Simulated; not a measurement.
# MgO2: a normal mode against strain

How does the energy of MgO₂ (R-3m, No. 166; 3 atoms in the cell) change over two coordinates at once? A grid of runs gives the map.

Program: an electronic-structure code. Level of theory: DFT PBEsol, scalar-relativistic, plane waves, PAW. These are calculated values, not measurements.

1 further run of the same task is left out (set aside as unsound or not needed).

### 1 The starting structure

It takes space group R-3m (No. 166, trigonal). Conventional cell: a = 3.168 Å, b = 3.168 Å, c = 10.371 Å, α = 90.00°, β = 90.00°, γ = 120.00°. Mg (site symmetry -3m) has 6 O at 2.08 Å as nearest neighbours. O (site symmetry 3m) has 1 O at 1.47 Å and 3 Mg at 2.08 Å as nearest neighbours.

As a file:

```
Mg O
1.0
     1.58398    0.91451    3.45688
    -1.58398    0.91451    3.45688
     0.00000   -1.82903    3.45688
Mg O
1 2
Direct
  0.00000 0.00000 0.00000
  0.42918 0.42918 0.42918
  0.57082 0.57082 0.57082
```

It goes back to an entry of the Materials Project, which need not be the stable form.

It is the result of an earlier relaxation at this level (volume 10.02 Å³/atom; gap on the mesh: 2.49 eV).

### 2 Setting up the map

The energy is mapped over a normal mode and a strain (zone-centre modes of the cell shown) (x along [1 0 0], y along [1 2 0], z along [0 0 1] of the conventional cell).

The axes are (1) amplitude of mode 4 (303 cm⁻¹), largest displacement in the unstrained cell: 5 values from −0.106 Å; (2) strain +e along z and -e/2 along x and y: 5 values from −7.0 %.

Nothing else is relaxed (the pattern is fixed in fractional coordinates). Energies count from the relaxed high-symmetry cell. Points are written as (first, second).

The modes come from a phonon run on the reference cell, made beforehand.

The patterns, per unit of each coordinate (Å):

```tsv
atom	x1	y1	z1
Mg1	0.000	0.000	0.000
O2	1.000	0.000	0.000
O3	-1.000	0.000	0.000
```

Below, 8 of the grid's runs; all are launched alike.

### 3 Point (0.000 Å, 7.0 %)

Contents of input.yaml:

```yaml
crystal:
  lattice:
    - [1.5285449331, 0.8825058286, 3.6988603506]
    - [-1.5285449331, 0.8825058286, 3.6988603506]
    - [0.0, -1.7650116573, 3.6988603506]
  atoms:
    - { symbol: Mg, position: [0.0, 0.0, 0.0] }
    - { symbol: O, position: [0.4291840376, 0.4291840376, 0.4291840376] }
    - { symbol: O, position: [0.5708159624, 0.5708159624, 0.5708159624] }
basis:
  ecutwfc: 520.0
kpoints:
  mp_grid: { grid: [12, 12, 12] }
hamiltonian:
  xc: pbesol
  pseudopotentials: { kind: paw, paw: { folder: soft_1 } }
scf:
  occupations: { method: gaussian, width: 0.05 }
output:
  forces: true
  stress: true
  eigenvalues: true
```

The run is started by

```sh
dft run input.yaml --threads 1 --pin off --max-ram 2048MiB --backend cpu --events-out ev --progress --plain --runs-dir out
```

Log, shortened:

```text
Warning: <dir> the record states the generating functional pbe (its physics header spells it `PBE`), which answers neither for hamiltonian.xc's functional nor for the pbesol family's — results may be inconsistent (PPs are generated against a specific XC)
[...]
Warning: RAYON_NUM_THREADS=1 ignored (pool sized by the plan → 1); use --threads N
[...]
Pseudopotentials: kind: paw
Pseudopotential: Mg, paw, valence charge 10, recommended cutoff 420 eV (normal), <dir>
Pseudopotential: O, paw, valence charge 6, recommended cutoff 420 eV (normal), <dir>
Functional definition: PBEsol
[...]
Crystal: 3 atoms, lattice volume = 29.937 Å³
Basis set: ecut = 520 eV, 811 PW (Γ), exchange–correlation on 64×64×64 points (8 copies of the dense FFT grid, shifted against one another)
Bands: 15, of which v1, the nominal top of the filled ones, is band 11 counted from 1 (10 counted from 0)
Symmetry: 12 space group operations
Space group: R-3m (ITA 166), of the structure as read, at distance tolerance 3.1e-5 Å
k-points: 189 of 1728
[...]
SCF iter   1: F=—  HF=-3034.851026 eV  |F-HF|=—  |Δ(HF+E_count)|=         —  Δρ=1.41e-1  dr2=3.80e0  ethr=3.10e-3  ⟨swp⟩=6.0  Hψ=16964  notcnv=0
[...]
SCF iter   7: F=-3033.410299 eV  HF=-3033.410299 eV  |F-HF|=3.49e-9  |Δ(HF+E_count)|=   7.18e-8  Δρ=7.04e-6  dr2=1.01e-8  ethr=4.55e-10  ⟨swp⟩=5.6  Hψ=13283  notcnv=0
[...]
SCF converged after 7 iterations
Free energy (F): -3033.410299 eV
[...]
E sigma→0 (E₀):  -3033.410299 eV
Fermi energy:    6.817181 eV
[...]
--- Forces (eV/Å), atoms counted from 1 ---
  atom   1  Mg     0.00000000     0.00000000     0.00000000
  atom   2  O      0.00000000    -0.00000000     1.73603206
  atom   3  O      0.00000000     0.00000000    -1.73603206
[...]
--- Stress (GPa, compression-positive) ---
        9.615873       0.000000       0.000000
        0.000000       9.615873       0.000000
        0.000000       0.000000     -30.917153
  P = ⅓ Tr σ = -3.8951 GPa (-38.951 kbar)
--- Band table (eV; the first three rows and the last of 189) ---
  k-point 0: bands = ["-66.3789", "-33.3276", "-33.3276", "-33.3040", "-14.1857", "-8.6459", "-1.2183", "3.7269", "3.7269", "5.6375", "5.6375", "10.1938", "11.9158", "18.0685", "19.4362"]
[...]
```

Run time: 12 s. Hardware: 1 thread of Arm Neoverse N1, shared host; peak memory 0.36 GiB.

That is 267 meV from the zero.

### 4 The run at (0.000 Å, −7.0 %)

Changes to input.yaml since step 3:

```diff
@@ -2,5 +2,5 @@
   lattice:
-    - [1.5285449331, 0.8825058286, 3.6988603506]
-    - [-1.5285449331, 0.8825058286, 3.6988603506]
-    - [0.0, -1.7650116573, 3.6988603506]
+    - [1.6394238402, 0.9465217954, 3.214897314]
+    - [-1.6394238402, 0.9465217954, 3.214897314]
+    - [0.0, -1.8930435909, 3.214897314]
   atoms:
```

The run is started by

```sh
dft run input.yaml --threads 1 --pin off --max-ram 2048MiB --backend cpu --events-out ev --progress --plain --runs-dir out
```

Log, shortened:

```text
Warning: <dir> the record states the generating functional pbe (its physics header spells it `PBE`), which answers neither for hamiltonian.xc's functional nor for the pbesol family's — results may be inconsistent (PPs are generated against a specific XC)
[...]
Warning: RAYON_NUM_THREADS=1 ignored (pool sized by the plan → 1); use --threads N
[...]
Pseudopotentials: kind: paw
Pseudopotential: Mg, paw, valence charge 10, recommended cutoff 420 eV (normal), <dir>
Pseudopotential: O, paw, valence charge 6, recommended cutoff 420 eV (normal), <dir>
Functional definition: PBEsol
[...]
Crystal: 3 atoms, lattice volume = 29.932 Å³
Basis set: ecut = 520 eV, 785 PW (Γ), exchange–correlation on 60×60×60 points (8 copies of the dense FFT grid, shifted against one another)
Bands: 15, of which v1, the nominal top of the filled ones, is band 11 counted from 1 (10 counted from 0)
Symmetry: 12 space group operations
Space group: R-3m (ITA 166), of the structure as read, at distance tolerance 3.1e-5 Å
k-points: 189 of 1728
[...]
SCF iter   1: F=—  HF=-3034.627109 eV  |F-HF|=—  |Δ(HF+E_count)|=         —  Δρ=1.33e-1  dr2=3.33e0  ethr=3.10e-3  ⟨swp⟩=6.0  Hψ=16099  notcnv=0
[...]
SCF iter   7: F=-3033.347051 eV  HF=-3033.347051 eV  |F-HF|=1.16e-9  |Δ(HF+E_count)|=   4.02e-8  Δρ=4.53e-6  dr2=2.66e-9  ethr=2.28e-10  ⟨swp⟩=2.1  Hψ=9842  notcnv=0
[...]
SCF converged after 7 iterations
Free energy (F): -3033.347051 eV
[...]
E sigma→0 (E₀):  -3033.347051 eV
Fermi energy:    8.904794 eV
[...]
--- Forces (eV/Å), atoms counted from 1 ---
  atom   1  Mg     0.00000000    -0.00000000     0.00000000
  atom   2  O      0.00000000     0.00000000    -3.55877164
  atom   3  O      0.00000000    -0.00000000     3.55877164
[...]
--- Stress (GPa, compression-positive) ---
       -7.711327       0.000000       0.000000
        0.000000      -7.711327      -0.000000
        0.000000      -0.000000      42.612116
  P = ⅓ Tr σ = 9.0632 GPa (90.632 kbar)
--- Band table (eV; the first three rows and the last of 189) ---
  k-point 0: bands = ["-66.2344", "-33.2405", "-33.1475", "-33.1475", "-15.8469", "-6.5732", "-1.2362", "2.7441", "2.7441", "6.4283", "6.4283", "10.9228", "13.7781", "20.7267", "20.7545"]
[...]
```

Run time: 13 s. Hardware: 1 thread of Arm Neoverse N1, shared host; peak memory 0.36 GiB.

Energy on the map's scale: 330 meV.

### 5 The run at (−0.053 Å, 7.0 %)

Contents of input.yaml:

```yaml
crystal:
  lattice:
    - [1.5285449331, 0.8825058286, 3.6988603506]
    - [-1.5285449331, 0.8825058286, 3.6988603506]
    - [0.0, -1.7650116573, 3.6988603506]
  atoms:
    - { symbol: Mg, position: [0.0, 0.0, 0.0] }
    - { symbol: O, position: [0.4124540747, 0.4459140005, 0.4291840376] }
    - { symbol: O, position: [0.5875459253, 0.5540859995, 0.5708159624] }
basis:
  ecutwfc: 520.0
kpoints:
  mp_grid: { grid: [12, 12, 12] }
hamiltonian:
  xc: pbesol
  pseudopotentials: { kind: paw, paw: { folder: soft_1 } }
scf:
  occupations: { method: gaussian, width: 0.05 }
output:
  forces: true
  stress: true
  eigenvalues: true
```

The run is started by

```sh
dft run input.yaml --threads 1 --pin off --max-ram 2048MiB --backend cpu --events-out ev --progress --plain --runs-dir out
```

Log, shortened:

```text
[...]
SCF converged after 7 iterations
Free energy (F): -3033.386687 eV
[...]
E sigma→0 (E₀):  -3033.386687 eV
Fermi energy:    6.826743 eV
[...]
--- Forces (eV/Å), atoms counted from 1 ---
  atom   1  Mg     0.00000000     0.00000000     0.00000000
  atom   2  O      0.46404550    -0.02311205     1.78350792
  atom   3  O     -0.46404550     0.02311205    -1.78350792
[...]
--- Stress (GPa, compression-positive) ---
        9.699505      -2.523383       0.529583
       -2.523384       9.765018      -0.259465
        0.529582      -0.259463     -31.075759
  P = ⅓ Tr σ = -3.8704 GPa (-38.704 kbar)
--- Band table (eV; the first three rows and the last of 868) ---
  k-point 0: bands = ["-66.3851", "-33.3376", "-33.3310", "-33.3097", "-14.1689", "-8.6616", "-1.2099", "3.6841", "3.7880", "5.6068", "5.6338", "10.1588", "11.9039", "18.0327", "19.4642"]
[...]
```

It took 52 s on 1 thread of Arm Neoverse N1, shared host; peak memory 0.66 GiB.

Energy on the map's scale: 290 meV.

### 6 Point (−0.053 Å, 0.0 %)

Changes to input.yaml since step 5:

```diff
@@ -2,5 +2,5 @@
   lattice:
-    - [1.5285449331, 0.8825058286, 3.6988603506]
-    - [-1.5285449331, 0.8825058286, 3.6988603506]
-    - [0.0, -1.7650116573, 3.6988603506]
+    - [1.5839843867, 0.914513812, 3.4568788323]
+    - [-1.5839843867, 0.914513812, 3.4568788323]
+    - [0.0, -1.8290276241, 3.4568788323]
   atoms:
@@ -22 +22,5 @@
   eigenvalues: true
+  write_density: true
+  write_potential: true
+  elf: true
+  volumetric_format: npy
```

The run is started by

```sh
dft run input.yaml --threads 1 --pin off --max-ram 2048MiB --backend cpu --events-out ev --progress --plain --runs-dir out
```

Log, shortened:

```text
[...]
SCF converged after 7 iterations
Free energy (F): -3033.661488 eV
[...]
E sigma→0 (E₀):  -3033.661488 eV
Fermi energy:    7.994822 eV
[...]
--- Forces (eV/Å), atoms counted from 1 ---
  atom   1  Mg     0.00000000     0.00000000     0.00000000
  atom   2  O      0.29873429    -0.03449266     0.10850271
  atom   3  O     -0.29873429     0.03449266    -0.10850271
[...]
--- Stress (GPa, compression-positive) ---
        0.252298      -2.287230       1.628489
       -2.287231       0.185876      -0.263372
        1.628490      -0.263370      -0.801026
  P = ⅓ Tr σ = -0.1210 GPa (-1.210 kbar)
--- Band table (eV; the first three rows and the last of 868) ---
  k-point 0: bands = ["-66.3161", "-33.2799", "-33.2505", "-33.2483", "-14.8846", "-7.7607", "-1.2731", "3.1672", "3.2921", "5.8440", "5.9005", "11.3269", "11.7725", "18.9230", "20.7169"]
[...]
```

It took 76 s on 1 thread of Arm Neoverse N1, shared host; peak memory 0.65 GiB.

Density in a lattice plane of the grid's cell (edges 3.91 and 3.91 Å, at 0.000 of the third edge), which holds Mg.

Ten even steps from '0' (0.04 e/Å³) to '9' (30.27 e/Å³):
```
786310000000000000000024
355310000000000000000001
012210000000000000000000
000000000000000000000000
000000000000000000000000
000000000000000000000000
000000000000000000000000
000000000000000000000000
000000000000000000000000
000000000000000000000000
000000000000000000000000
000000000000000000000000
000000000000000000000000
000000000000000000000000
000000000000000000000000
000000000000000000000000
000000000000000000001221
310000000000000000001355
742000000000000000001368
984100000000000000000148
```
Columns run along the first of these edges and rows up along the second, over one cell in 24 and 20 even steps from the bottom left corner. Atoms in the plane (fractional): Mg at (0.00, 0.00).

ELF in the same plane.

Ten even steps from ' ' (0.01) to '@' (0.39):
```
--::==####==                            ::**%%**
##++++##%%**::    ....                    ::++%%
%%%%%%%%%%##--    ..::::..          ....    ..==
::++######++::..  ..--==--::..        ....      
    ..::--::..    ::==**##++--::        ....    
                  ..--**%%@@##++::..            
                  ..::==##@@@@%%++::..          
      ....::::::......::==##@@@@%%++::..        
      ..::--++++==::....::==**%%@@##==::        
        ..--**####++--::..::--++####**--..      
          ::==##@@%%**==::....::==++++--::..    
          ..::++%%@@@@##==::......::::::....    
            ..::++%%@@@@##==::..                
              ..::++##@@%%**--..                
      ....        ::--++##**==::    ..::--::..  
::      ....        ..::--==--..  ..::++######++
%%==..    ....          ..::::..    --##%%%%%%%%
##%%++::                    ....    ::**%%##++++
--**%%**::                            ==####==::
..::**##**..                          ..**##**::
```
Columns run along the first of these edges and rows up along the second, over one cell in 24 and 20 even steps from the bottom left corner. Atoms in the plane (fractional): Mg at (0.00, 0.00).

Both are smooth fields of the valence electrons: close to the nuclei they are not physical.

The highest ELF values outside the cores: 0.90 in the shell around O, 0.7 Å from O; 0.90 on the O–Mg line, 0.7 Å from O; 0.71 on the O–O line, 0.7 Å from O.

On the map this point reads 15 meV.

### 7 Variant: xc r2scan

Changes to input.yaml since step 6:

```diff
@@ -14,3 +14,3 @@
 hamiltonian:
-  xc: pbesol
+  xc: r2scan
   pseudopotentials: { kind: paw, paw: { folder: soft_1 } }
@@ -20,7 +20,3 @@
   forces: true
+  eigenvalues: true
   stress: true
-  eigenvalues: true
-  write_density: true
-  write_potential: true
-  elf: true
-  volumetric_format: npy
```

The run is started by

```sh
dft run input.yaml --threads 1 --pin off --max-ram 2048MiB --backend cpu --events-out ev --progress --plain --runs-dir out
```

Log, shortened:

```text
Warning: RAYON_NUM_THREADS=1 ignored (pool sized by the plan → 1); use --threads N
[...]
Pseudopotentials: kind: paw
Pseudopotential: Mg, paw, valence charge 10, recommended cutoff 500 eV (meta_gga), <dir>
Pseudopotential: O, paw, valence charge 6, recommended cutoff 500 eV (meta_gga), <dir>
Functional definition: r2SCAN
[...]
Crystal: 3 atoms, lattice volume = 30.045 Å³
Basis set: ecut = 520 eV, 799 PW (Γ), exchange–correlation on 120×120×120 points (64 copies of the dense FFT grid, shifted against one another)
Bands: 15, of which v1, the nominal top of the filled ones, is band 11 counted from 1 (10 counted from 0)
Symmetry: 2 space group operations
Space group: P-1 (ITA 2), of the structure as read, at distance tolerance 3.1e-5 Å
k-points: 868 of 1728
[...]
SCF iter   1: F=—  HF=-3064.301024 eV  |F-HF|=—  |Δ(HF+E_count)|=         —  Δρ=1.40e-1  dr2=3.32e0  dr2_τ=1.07e-1  ethr=3.10e-3  ⟨swp⟩=6.0  Hψ=77027  notcnv=0
[...]
SCF iter   7: F=-3063.708357 eV  HF=-3063.708357 eV  |F-HF|=2.34e-9  |Δ(HF+E_count)|=   1.23e-6  Δρ=5.37e-6  dr2=2.97e-9  dr2_τ=9.90e-10  ethr=4.55e-10  ⟨swp⟩=5.9  Hψ=67188  notcnv=0
[...]
SCF converged after 7 iterations
Free energy (F): -3063.708357 eV
[...]
E sigma→0 (E₀):  -3063.708357 eV
Fermi energy:    7.992720 eV
[...]
--- Forces (eV/Å), atoms counted from 1 ---
  atom   1  Mg     0.00000000     0.00000000     0.00000000
  atom   2  O      0.29745743    -0.03670332     0.03503382
  atom   3  O     -0.29745743     0.03670332    -0.03503382
[...]
--- Stress (GPa, compression-positive) ---
       -0.593147      -2.265563       1.911529
       -2.265567      -0.667888      -0.262966
        1.911541      -0.262971      -0.182435
  P = ⅓ Tr σ = -0.4812 GPa (-4.812 kbar)
--- Band table (eV; the first three rows and the last of 868) ---
  k-point 0: bands = ["-69.7015", "-34.8255", "-34.7940", "-34.7928", "-16.2598", "-9.0943", "-1.4801", "2.7001", "2.8298", "5.4688", "5.5205", "11.8131", "12.2290", "19.7607", "21.7700"]
[...]
```

It took 92 s on 1 thread of Arm Neoverse N1, shared host; peak memory 0.77 GiB.

```tsv
run	ending	energy change	pressure (GPa)	gap (eV)	force (eV/Å)	cycles	time
step 6	converged	-	-0.1	2.36	0.32	7	76 s
variant	converged	not comparable	-0.5	3.08	0.30	7	92 s
```

After a change of functional the difference of the totals has no physical meaning; the pressure goes from -0.1 to -0.5 GPa and the gap on the mesh goes from 2.36 to 3.08 eV. Meta-GGAs of this kind usually give somewhat wider gaps than GGAs.

### 8 The run at (0.000 Å, 3.5 %)

Contents of input.yaml:

```yaml
crystal:
  lattice:
    - [1.5562646599, 0.8985098203, 3.5778695914]
    - [-1.5562646599, 0.8985098203, 3.5778695914]
    - [0.0, -1.7970196407, 3.5778695914]
  atoms:
    - { symbol: Mg, position: [0.0, 0.0, 0.0] }
    - { symbol: O, position: [0.4291840376, 0.4291840376, 0.4291840376] }
    - { symbol: O, position: [0.5708159624, 0.5708159624, 0.5708159624] }
basis:
  ecutwfc: 520.0
kpoints:
  mp_grid: { grid: [12, 12, 12] }
hamiltonian:
  xc: pbesol
  pseudopotentials: { kind: paw, paw: { folder: soft_1 } }
scf:
  occupations: { method: gaussian, width: 0.05 }
output:
  forces: true
  stress: true
  eigenvalues: true
```

The run is started by

```sh
dft run input.yaml --threads 1 --pin off --max-ram 2048MiB --backend cpu --events-out ev --progress --plain --runs-dir out
```

Log, shortened:

```text
Warning: <dir> the record states the generating functional pbe (its physics header spells it `PBE`), which answers neither for hamiltonian.xc's functional nor for the pbesol family's — results may be inconsistent (PPs are generated against a specific XC)
[...]
Warning: RAYON_NUM_THREADS=1 ignored (pool sized by the plan → 1); use --threads N
[...]
Pseudopotentials: kind: paw
Pseudopotential: Mg, paw, valence charge 10, recommended cutoff 420 eV (normal), <dir>
Pseudopotential: O, paw, valence charge 6, recommended cutoff 420 eV (normal), <dir>
Functional definition: PBEsol
[...]
Crystal: 3 atoms, lattice volume = 30.018 Å³
Basis set: ecut = 520 eV, 787 PW (Γ), exchange–correlation on 60×60×60 points (8 copies of the dense FFT grid, shifted against one another)
Bands: 15, of which v1, the nominal top of the filled ones, is band 11 counted from 1 (10 counted from 0)
Symmetry: 12 space group operations
Space group: R-3m (ITA 166), of the structure as read, at distance tolerance 3.1e-5 Å
k-points: 189 of 1728
[...]
SCF iter   1: F=—  HF=-3035.002931 eV  |F-HF|=—  |Δ(HF+E_count)|=         —  Δρ=1.39e-1  dr2=3.66e0  ethr=3.10e-3  ⟨swp⟩=6.0  Hψ=16837  notcnv=0
[...]
SCF iter   7: F=-3033.607087 eV  HF=-3033.607087 eV  |F-HF|=1.85e-9  |Δ(HF+E_count)|=   1.80e-8  Δρ=7.08e-6  dr2=1.09e-8  ethr=4.55e-10  ⟨swp⟩=5.2  Hψ=13334  notcnv=0
[...]
SCF converged after 7 iterations
Free energy (F): -3033.607087 eV
[...]
E sigma→0 (E₀):  -3033.607087 eV
Fermi energy:    7.352891 eV
[...]
--- Forces (eV/Å), atoms counted from 1 ---
  atom   1  Mg     0.00000000    -0.00000000    -0.00000000
  atom   2  O      0.00000000    -0.00000000     1.04794392
  atom   3  O     -0.00000000     0.00000000    -1.04794392
[...]
--- Stress (GPa, compression-positive) ---
        4.594822       0.000000       0.000000
        0.000000       4.594822       0.000000
        0.000000       0.000000     -16.711069
  P = ⅓ Tr σ = -2.5071 GPa (-25.071 kbar)
--- Band table (eV; the first three rows and the last of 189) ---
  k-point 0: bands = ["-66.3438", "-33.2879", "-33.2852", "-33.2852", "-14.5278", "-8.2232", "-1.2613", "3.4648", "3.4648", "5.7323", "5.7323", "10.9633", "11.6138", "18.4411", "20.0195"]
[...]
```

Run time: 11 s. Hardware: 1 thread of Arm Neoverse N1, shared host; peak memory 0.36 GiB.

That is 70 meV from the zero.

### 9 Grid point (−0.053 Å, −7.0 %)

Contents of input.yaml:

```yaml
crystal:
  lattice:
    - [1.6394238402, 0.9465217954, 3.214897314]
    - [-1.6394238402, 0.9465217954, 3.214897314]
    - [0.0, -1.8930435909, 3.214897314]
  atoms:
    - { symbol: Mg, position: [0.0, 0.0, 0.0] }
    - { symbol: O, position: [0.4124540747, 0.4459140005, 0.4291840376] }
    - { symbol: O, position: [0.5875459253, 0.5540859995, 0.5708159624] }
basis:
  ecutwfc: 520.0
kpoints:
  mp_grid: { grid: [12, 12, 12] }
hamiltonian:
  xc: pbesol
  pseudopotentials: { kind: paw, paw: { folder: soft_1 } }
scf:
  occupations: { method: gaussian, width: 0.05 }
output:
  forces: true
  stress: true
  eigenvalues: true
```

The run is started by

```sh
dft run input.yaml --threads 1 --pin off --max-ram 2048MiB --backend cpu --events-out ev --progress --plain --runs-dir out
```

Log, shortened:

```text
[...]
SCF converged after 7 iterations
Free energy (F): -3033.354612 eV
[...]
E sigma→0 (E₀):  -3033.354612 eV
Fermi energy:    8.959820 eV
[...]
--- Forces (eV/Å), atoms counted from 1 ---
  atom   1  Mg     0.00000000     0.00000000     0.00000000
  atom   2  O     -0.12083060    -0.05613221    -3.32261000
  atom   3  O      0.12083060     0.05613221     3.32261000
[...]
--- Stress (GPa, compression-positive) ---
       -7.122619      -1.797174       4.353040
       -1.797176      -7.487177      -0.227476
        4.353038      -0.227473      40.510729
  P = ⅓ Tr σ = 8.6336 GPa (86.336 kbar)
--- Band table (eV; the first three rows and the last of 868) ---
  k-point 0: bands = ["-66.2462", "-33.2511", "-33.1625", "-33.1578", "-15.8016", "-6.6092", "-1.2372", "2.6902", "2.8343", "6.3468", "6.4488", "10.9074", "13.7219", "20.4773", "20.6036"]
[...]
```

Wall time 56 s (1 thread of Arm Neoverse N1, shared host); peak memory 0.66 GiB.

That is 322 meV from the zero.

[end of part 1 of 2]
